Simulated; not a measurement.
**Molecular dynamics of Li5GeP3**

Input file:

```yaml
crystal:
  lattice:
    - [6.644817, -3.022742, 0.0]
    - [6.644817, 3.022742, 0.0]
    - [-2.81151, 0.0, 8.252736]
  atoms:
    - { symbol: Li, position: [0.580227, 0.099971, 0.424844] }
    - { symbol: Li, position: [0.579638, 0.077655, 0.904706] }
    - { symbol: Li, position: [0.252692, 0.753892, 0.746909] }
    - { symbol: Li, position: [0.244326, 0.758955, 0.260456] }
    - { symbol: Li, position: [0.077655, 0.579638, 0.404706] }
    - { symbol: Li, position: [0.909524, 0.428993, 0.072461] }
    - { symbol: Li, position: [0.099971, 0.580227, 0.924844] }
    - { symbol: Li, position: [0.758955, 0.244326, 0.760456] }
    - { symbol: Li, position: [0.428993, 0.909524, 0.572461] }
    - { symbol: Li, position: [0.753892, 0.252692, 0.246909] }
    - { symbol: Ge, position: [0.958329, 0.378949, 0.622201] }
    - { symbol: Ge, position: [0.378949, 0.958329, 0.122201] }
    - { symbol: P, position: [0.029716, 0.989339, 0.006791] }
    - { symbol: P, position: [0.30584, 0.350104, 0.656528] }
    - { symbol: P, position: [0.989339, 0.029716, 0.506791] }
    - { symbol: P, position: [0.654035, 0.683061, 0.310381] }
    - { symbol: P, position: [0.350104, 0.30584, 0.156528] }
    - { symbol: P, position: [0.683061, 0.654035, 0.810381] }
basis:
  ecutwfc: 420.0
kpoints:
  mp_grid: { grid: [2, 2, 1] }
hamiltonian:
  xc: pbe
scf:
  occupations: { method: fermi_dirac, width: 0.05 }
  lower_state_search: "off"
md:
  timestep: 1
  n_steps: 230
  ensemble: nvt_langevin
  temperature: 1200.0
  initial_velocities: maxwell_boltzmann
  seed: 910396
  friction: 0.01
```

Launched with:

```bash
$ dft run input.yaml --threads 1 --pin off --max-ram 3072MiB --backend cpu --events-out ev --progress --plain --runs-dir out
```

It starts from an unrelaxed structure (largest force component 0.54 eV/Å).

Output, in part (step lines):

```
md step     0: t =     0.00 fs  T =  1133.3 K  F+E_penalty+E_count = -15180.04939571 eV  E_kin = 2.636904 eV  (9 SCF iters)
md step     1: t =     1.00 fs  T =  1241.8 K  F+E_penalty+E_count = -15180.04524286 eV  E_kin = 2.889281 eV  (7 SCF iters)
md step     2: t =     2.00 fs  T =  1191.8 K  F+E_penalty+E_count = -15180.02878062 eV  E_kin = 2.772885 eV  (7 SCF iters)
md step     3: t =     3.00 fs  T =  1182.1 K  F+E_penalty+E_count = -15180.00094039 eV  E_kin = 2.750410 eV  (7 SCF iters)
md step     4: t =     4.00 fs  T =  1235.4 K  F+E_penalty+E_count = -15179.96229601 eV  E_kin = 2.874318 eV  (7 SCF iters)
md step     5: t =     5.00 fs  T =  1241.6 K  F+E_penalty+E_count = -15179.91408790 eV  E_kin = 2.888708 eV  (5 SCF iters)
md step     6: t =     6.00 fs  T =  1106.2 K  F+E_penalty+E_count = -15179.85757861 eV  E_kin = 2.573819 eV  (5 SCF iters)
md step     7: t =     7.00 fs  T =  1102.9 K  F+E_penalty+E_count = -15179.79333482 eV  E_kin = 2.566119 eV  (5 SCF iters)
[... lines left out ...]
md step   229: t =   229.00 fs  T =  1017.1 K  F+E_penalty+E_count = -15177.31225959 eV  E_kin = 2.366399 eV  (5 SCF iters)
md step   230: t =   230.00 fs  T =  1053.5 K  F+E_penalty+E_count = -15177.32843855 eV  E_kin = 2.451094 eV  (7 SCF iters)
```

The steps, from the saved trajectory:

```tsv
time (fs)	T (K)	potential energy less start (eV)
0.0	1133	0.000
7.0	1103	0.256
14.0	888	0.895
21.0	613	1.690
28.0	517	1.964
35.0	622	1.630
42.0	1087	1.324
49.0	842	1.366
56.0	719	1.593
63.0	688	1.869
70.0	821	1.993
77.0	758	2.092
84.0	684	2.234
91.0	730	2.321
98.0	824	2.207
105.0	913	2.104
112.0	849	2.049
119.0	900	2.119
126.0	683	2.478
133.0	855	2.833
140.0	787	3.035
147.0	855	2.917
154.0	945	2.732
161.0	1032	2.554
168.0	987	2.483
175.0	1002	2.619
182.0	753	2.962
189.0	771	2.998
196.0	985	2.723
203.0	1067	2.668
210.0	878	2.858
217.0	933	2.909
224.0	967	2.827
```

The run went to its last step. The mean temperature of the second half is 26 % below the set value. A run of 0.23 ps of so small a system gives no equilibrium averages. Limits of this set-up: coarse k mesh.

Mean squared displacements from the first frame to the last, about the centre of mass: Li 0.54 Å², Ge 0.20 Å², P 0.32 Å².

Last frame:

```xyz
18
Lattice="6.6448 -3.0227 0.0000 6.6448 3.0227 0.0000 -2.8115 0.0000 8.2527" Properties=species:S:1:pos:R:3
Li 3.462 -1.886 3.527
Li 1.218 -1.816 7.658
Li 4.218 1.343 5.984
Li 5.938 1.351 2.533
Li 1.843 0.811 2.762
Li 8.716 -0.959 0.168
Li 1.809 1.636 7.840
Li 4.706 -1.932 5.981
Li 8.104 0.839 4.985
Li 5.941 -1.480 1.788
Ge 7.408 -2.227 5.557
Ge 8.382 1.644 0.814
P 6.721 2.772 -0.300
P 2.497 -0.429 6.089
P 5.874 -2.492 3.878
P 8.119 0.156 2.639
P 3.496 -0.023 1.311
P 6.639 -0.377 6.372
```

Run time: 13 min on 1 thread of Arm Neoverse V2 (shared host), peak memory 0.63 GiB.
